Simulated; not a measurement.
**Sr3Zn: energies, forces and stress near the listed structure**

A set of self-consistent runs on Sr3Zn under further strains and shifts, swapped elements, other functionals, to map its energy surface near the listed cell.

Program: an electronic-structure code. Level of theory: DFT PBE, scalar-relativistic, plane waves, PAW. These are calculated values, not measurements.

## 1. The starting structure

It takes space group Pm-3m (No. 221, cubic). The conventional cell has a = 5.480 Å, b = 5.480 Å, c = 5.480 Å, α = 90.00°, β = 90.00°, γ = 90.00°. Sr (site symmetry 4/mmm) is surrounded by 8 Sr at 3.87 Å and 4 Zn at 3.87 Å. Zn (site symmetry m-3m) is surrounded by 12 Sr at 3.87 Å.

Structure file:

```cif
data_structure
_symmetry_space_group_name_H-M 'Pm-3m'
_symmetry_Int_Tables_number 221
_cell_length_a 5.4799
_cell_length_b 5.4799
_cell_length_c 5.4799
_cell_angle_alpha 90.000
_cell_angle_beta 90.000
_cell_angle_gamma 90.000
_cell_volume 164.56
loop_
_atom_site_label
_atom_site_type_symbol
_atom_site_symmetry_multiplicity
_atom_site_Wyckoff_symbol
_atom_site_fract_x
_atom_site_fract_y
_atom_site_fract_z
_atom_site_occupancy
Sr1 Sr 3 d 0.00000 0.50000 0.00000 1
Zn1 Zn 1 b 0.50000 0.50000 0.50000 1
```

The structure comes from the Materials Project (structure only).

## 2. A change within a subgroup

What differs from the listed cell: strain xx, yy, zz, yz, xz, xy = +1.9, +4.9, +4.9, +0.0, +0.0, +0.0 %; atoms moved by 0.03 Å root mean square, at most 0.04 Å.

The input, input.yaml:

```yaml
crystal:
  lattice:
    - [5.5823073166, 0.0, 0.0]
    - [0.0, 5.7467055766, 0.0]
    - [0.0, 0.0, 5.7467055766]
  atoms:
    - { symbol: Sr, position: [0.4945691409, 0.0, 0.5] }
    - { symbol: Sr, position: [0.4945691409, 0.5, 0.0] }
    - { symbol: Sr, position: [0.0044551191, 0.5, 0.5] }
    - { symbol: Zn, position: [0.0064065991, 0.0, 0.0] }
basis:
  ecutwfc: 420
kpoints:
  mp_grid: { grid: [8, 6, 6] }
hamiltonian:
  xc: pbe
scf:
  occupations: { method: gaussian, width: 0.1 }
output:
  forces: true
  stress: true
  eigenvalues: true
```

The program printed, cut to the lines that bear on the results:

```text
Warning: RAYON_NUM_THREADS=1 ignored (pool sized by the plan → 1); use --threads N
[...]
Pseudopotentials: kind: paw
Pseudopotential: Sr, paw, valence charge 10, recommended cutoff 420 eV (normal), Sr.paw
Pseudopotential: Zn, paw, valence charge 12, recommended cutoff 420 eV (normal), Zn.paw
Functional definition: PBE
[...]
Crystal: 4 atoms, lattice volume = 184.354 Å³
Basis set: ecut = 420 eV, 3655 PW (Γ), exchange–correlation on 80×80×80 points (8 copies of the dense FFT grid, shifted against one another)
Bands: 26, of which v1, the nominal top of the filled ones, is band 21 counted from 1 (20 counted from 0)
Symmetry: 8 space group operations
Space group: P4mm (ITA 99), of the structure as read, at distance tolerance 5.7e-5 Å
k-points: 50 of 288 (time reversal used)
[...]
SCF iter   1: F=—  HF=-13951.273730 eV  |F-HF|=—  |Δ(HF+E_count)|=         —  Δρ=1.37e-3  dr2=5.09e-3  ethr=1.77e-3  ⟨swp⟩=9.2  Hψ=7020  notcnv=0
[...]
SCF iter   7: F=-13951.275096 eV  HF=-13951.275096 eV  |F-HF|=1.02e-8  |Δ(HF+E_count)|=   1.94e-7  Δρ=5.07e-6  dr2=6.56e-8  ethr=2.38e-10  ⟨swp⟩=6.3  Hψ=7678  notcnv=0
[...]
SCF converged after 7 iterations
Free energy (F): -13951.275096 eV
[...]
E sigma→0 (E₀):  -13951.258158 eV
Entropy (-TS):   -0.033876 eV (-8.469 meV/atom)
Fermi energy:    5.227554 eV
[...]
--- Forces (eV/Å), atoms counted from 1 ---
  atom   1  Sr     0.06503086     0.00000000    -0.00000000
  atom   2  Sr     0.06503086    -0.00000000    -0.00000000
  atom   3  Sr    -0.15787830    -0.00000000     0.00000000
  atom   4  Zn     0.02780065    -0.00000000    -0.00000000
[...]
--- Stress (GPa, compression-positive) ---
       -1.185927       0.000000       0.000000
        0.000000      -1.150390       0.000000
        0.000000       0.000000      -1.150390
  P = ⅓ Tr σ = -1.1622 GPa (-11.622 kbar)
--- Band table (eV; the first three rows and the last of 50) ---
  k-point 0: bands = ["-31.3236", "-31.2973", "-31.2868", "-13.4181", "-13.4181", "-13.4132", "-13.2823", "-13.2772", "-13.2772", "-13.1846", "-13.1846", "-13.1774", "-1.5516", "-1.5499", "-1.5499", "-1.5427", "-1.5417", "0.6854", "3.5870", "5.3224", "5.4186", "5.9939", "6.0075", [...]
[...]
```

Run time: 15 s. Hardware: 1 thread of an x86-64 CPU, shared host; peak memory 0.49 GiB.

## 3. Functional and cell changed: LDA

The change: strain xx, yy, zz, yz, xz, xy = -1.4, -1.4, -1.4, +0.0, +0.0, +0.0 %.

The input, input.yaml:

```yaml
crystal:
  lattice:
    - [5.4019624253, 0.0, 0.0]
    - [0.0, 5.4019624253, 0.0]
    - [0.0, 0.0, 5.4019624253]
  atoms:
    - { symbol: Sr, position: [0.5, 0.0, 0.5] }
    - { symbol: Sr, position: [0.5, 0.5, 0.0] }
    - { symbol: Sr, position: [0.0, 0.5, 0.5] }
    - { symbol: Zn, position: [0.0, 0.0, 0.0] }
basis:
  ecutwfc: 420
kpoints:
  mp_grid: { grid: [8, 8, 8] }
hamiltonian:
  xc: lda
scf:
  occupations: { method: gaussian, width: 0.1 }
output:
  forces: true
  stress: true
  eigenvalues: true
```

The program printed, cut to the lines that bear on the results:

```text
Warning: RAYON_NUM_THREADS=1 ignored (pool sized by the plan → 1); use --threads N
[...]
[... 3 set-up lines as earlier in the session ...]
Functional definition: SPW92
[...]
Crystal: 4 atoms, lattice volume = 157.636 Å³
Basis set: ecut = 420 eV, 3071 PW (Γ)
Bands: 26, of which v1, the nominal top of the filled ones, is band 21 counted from 1 (20 counted from 0)
Symmetry: 48 space group operations
Space group: Pm-3m (ITA 221), of the structure as read, at distance tolerance 5.4e-5 Å
k-points: 35 of 512
[...]
SCF iter   1: F=—  HF=-13578.694386 eV  |F-HF|=—  |Δ(HF+E_count)|=         —  Δρ=4.24e-3  dr2=1.39e-2  ethr=1.77e-3  ⟨swp⟩=9.5  Hψ=4988  notcnv=0
[...]
SCF iter   8: F=-13578.694382 eV  HF=-13578.694382 eV  |F-HF|=2.01e-9  |Δ(HF+E_count)|=   6.98e-8  Δρ=2.01e-6  dr2=6.07e-9  ethr=2.38e-10  ⟨swp⟩=7.5  Hψ=4482  notcnv=0
[...]
SCF converged after 8 iterations
Free energy (F): -13578.694382 eV
[...]
E sigma→0 (E₀):  -13578.675666 eV
Entropy (-TS):   -0.037431 eV (-9.358 meV/atom)
Fermi energy:    6.165409 eV
[...]
--- Forces (eV/Å), atoms counted from 1 ---
  atom   1  Sr    -0.00000000    -0.00000000    -0.00000000
  atom   2  Sr    -0.00000000     0.00000000    -0.00000000
  atom   3  Sr     0.00000000     0.00000000     0.00000000
  atom   4  Zn    -0.00000000     0.00000000    -0.00000000
[...]
--- Stress (GPa, compression-positive) ---
       -1.356246       0.000000      -0.000000
        0.000000      -1.356246      -0.000000
        0.000000       0.000000      -1.356246
  P = ⅓ Tr σ = -1.3562 GPa (-13.562 kbar)
--- Band table (eV; the first three rows and the last of 35) ---
  k-point 0: bands = ["-30.0056", "-29.9437", "-29.9437", "-12.2198", "-12.2198", "-12.2198", "-11.9716", "-11.9716", "-11.9716", "-11.8282", "-11.8282", "-11.8282", "-0.7249", "-0.7249", "-0.7243", "-0.7243", "-0.7243", "1.2607", "4.3942", "6.2381", "6.2381", "6.8581", "6.8581", [...]
[...]
```

Run time: 5.8 s. Hardware: 1 thread of an x86-64 CPU, shared host; peak memory 0.43 GiB.

## 4. Substitution of an element, cell strained: Zn → Hg, first probe

Against the listed cell: Hg takes all sites of Zn, and lengths are scaled by 1.008 as a first guess of the size; strain xx, yy, zz, yz, xz, xy = +1.2, +1.2, +1.2, +0.0, +0.0, +0.0 %.

The input, input.yaml:

```yaml
crystal:
  lattice:
    - [5.5938705367, 0.0, 0.0]
    - [0.0, 5.5938705367, 0.0]
    - [0.0, 0.0, 5.5938705367]
  atoms:
    - { symbol: Sr, position: [0.5, 0.0, 0.5] }
    - { symbol: Sr, position: [0.5, 0.5, 0.0] }
    - { symbol: Sr, position: [0.0, 0.5, 0.5] }
    - { symbol: Hg, position: [0.0, 0.0, 0.0] }
basis:
  ecutwfc: 420
kpoints:
  mp_grid: { grid: [4, 4, 4] }
hamiltonian:
  xc: pbe
scf:
  occupations: { method: gaussian, width: 0.1 }
output:
  forces: true
  stress: true
  eigenvalues: true
```

The program printed, cut to the lines that bear on the results:

```text
[...]
SCF converged after 7 iterations
Free energy (F): -24446.618296 eV
[...]
E sigma→0 (E₀):  -24446.599416 eV
Entropy (-TS):   -0.037761 eV (-9.440 meV/atom)
Fermi energy:    6.855791 eV
[...]
--- Forces (eV/Å), atoms counted from 1 ---
  atom   1  Sr    -0.00000000     0.00000000     0.00000000
  atom   2  Sr    -0.00000000    -0.00000000     0.00000000
  atom   3  Sr    -0.00000000     0.00000000     0.00000000
  atom   4  Hg    -0.00000000    -0.00000000    -0.00000000
[...]
--- Stress (GPa, compression-positive) ---
       -0.788502       0.000000       0.000000
        0.000000      -0.788502       0.000000
        0.000000       0.000000      -0.788502
  P = ⅓ Tr σ = -0.7885 GPa (-7.885 kbar)
--- Band table (eV; the first three rows and the last of 10) ---
[...]
```

It took 2.2 s on 1 thread of an x86-64 CPU, shared host; peak memory 0.41 GiB.

## 5. Substitution of an element, cell strained: Zn → Hg

Edit input.yaml of step 4 so:

```diff
@@ -13,3 +13,3 @@
 kpoints:
-  mp_grid: { grid: [4, 4, 4] }
+  mp_grid: { grid: [8, 8, 8] }
 hamiltonian:
@@ -22 +22,2 @@
   eigenvalues: true
+  populations: true
```

The program printed, cut to the lines that bear on the results:

```text
Warning: RAYON_NUM_THREADS=1 ignored (pool sized by the plan → 1); use --threads N
[...]
[... 2 set-up lines as earlier in the session ...]
Pseudopotential: Hg, paw, valence charge 20, recommended cutoff 420 eV (normal), Hg.paw
[... 1 set-up line as earlier in the session ...]
[...]
Crystal: 4 atoms, lattice volume = 175.040 Å³
Basis set: ecut = 420 eV, 3407 PW (Γ), exchange–correlation on 80×80×80 points (8 copies of the dense FFT grid, shifted against one another)
Bands: 30, of which v1, the nominal top of the filled ones, is band 25 counted from 1 (24 counted from 0)
[... 1 set-up line as earlier in the session ...]
Space group: Pm-3m (ITA 221), of the structure as read, at distance tolerance 5.6e-5 Å
k-points: 35 of 512
[...]
SCF iter   1: F=—  HF=-24446.550142 eV  |F-HF|=—  |Δ(HF+E_count)|=         —  Δρ=1.51e-3  dr2=5.23e-3  ethr=1.77e-3  ⟨swp⟩=9.4  Hψ=5325  notcnv=0
[...]
SCF converged after 7 iterations
Free energy (F): -24446.554858 eV
[...]
E sigma→0 (E₀):  -24446.536941 eV
Entropy (-TS):   -0.035835 eV (-8.959 meV/atom)
Fermi energy:    6.846051 eV
[...]
--- Forces (eV/Å), atoms counted from 1 ---
  atom   1  Sr    -0.00000000    -0.00000000     0.00000000
  atom   2  Sr     0.00000000    -0.00000000    -0.00000000
  atom   3  Sr     0.00000000     0.00000000    -0.00000000
  atom   4  Hg    -0.00000000     0.00000000    -0.00000000
[...]
--- Stress (GPa, compression-positive) ---
       -0.601787       0.000000       0.000000
       -0.000000      -0.601787       0.000000
       -0.000000       0.000000      -0.601787
  P = ⅓ Tr σ = -0.6018 GPa (-6.018 kbar)
--- Band table (eV; the first three rows and the last of 35) ---
[...]
--- Löwdin populations: 4 sites ---
  site symbol       q [e]
     0     Sr      9.3619
     1     Sr      9.3619
     2     Sr      9.3619
     3     Hg     19.7776
  spilling = 0.042735 (of n_electrons = 50.000000)
```

It took 6.7 s on 1 thread of an x86-64 CPU, shared host; peak memory 0.47 GiB.

By site:

```tsv
atom	Löwdin electrons
Sr1	9.36
Sr2	9.36
Sr3	9.36
Hg4	19.78
```

The Löwdin counts miss 2.14 of the 50 electrons, which the atomic orbitals do not span, so they are no charges.

## 6. Summary of results

| step | case | energy (meV/atom) | pressure (GPa) | largest force (eV/Å) | gap on the mesh (eV) |
| --- | --- | --- | --- | --- | --- |
| 2 | a change within a subgroup | +0.0 | -1.2 | 0.16 | 0.00 |
| 3 | functional and cell changed: LDA | n/a | -1.4 | 0.00 | 0.00 |
| 5 | substitution of an element, cell strained: Zn → Hg | n/a | -0.6 | 0.00 | 0.00 |

Energies are counted from step 2, with the smearing taken to zero. Other atoms or functionals have another zero of energy (n/a). A gap of 0.00 means none on the mesh at this level.

Spin-orbit coupling is left out for Hg.
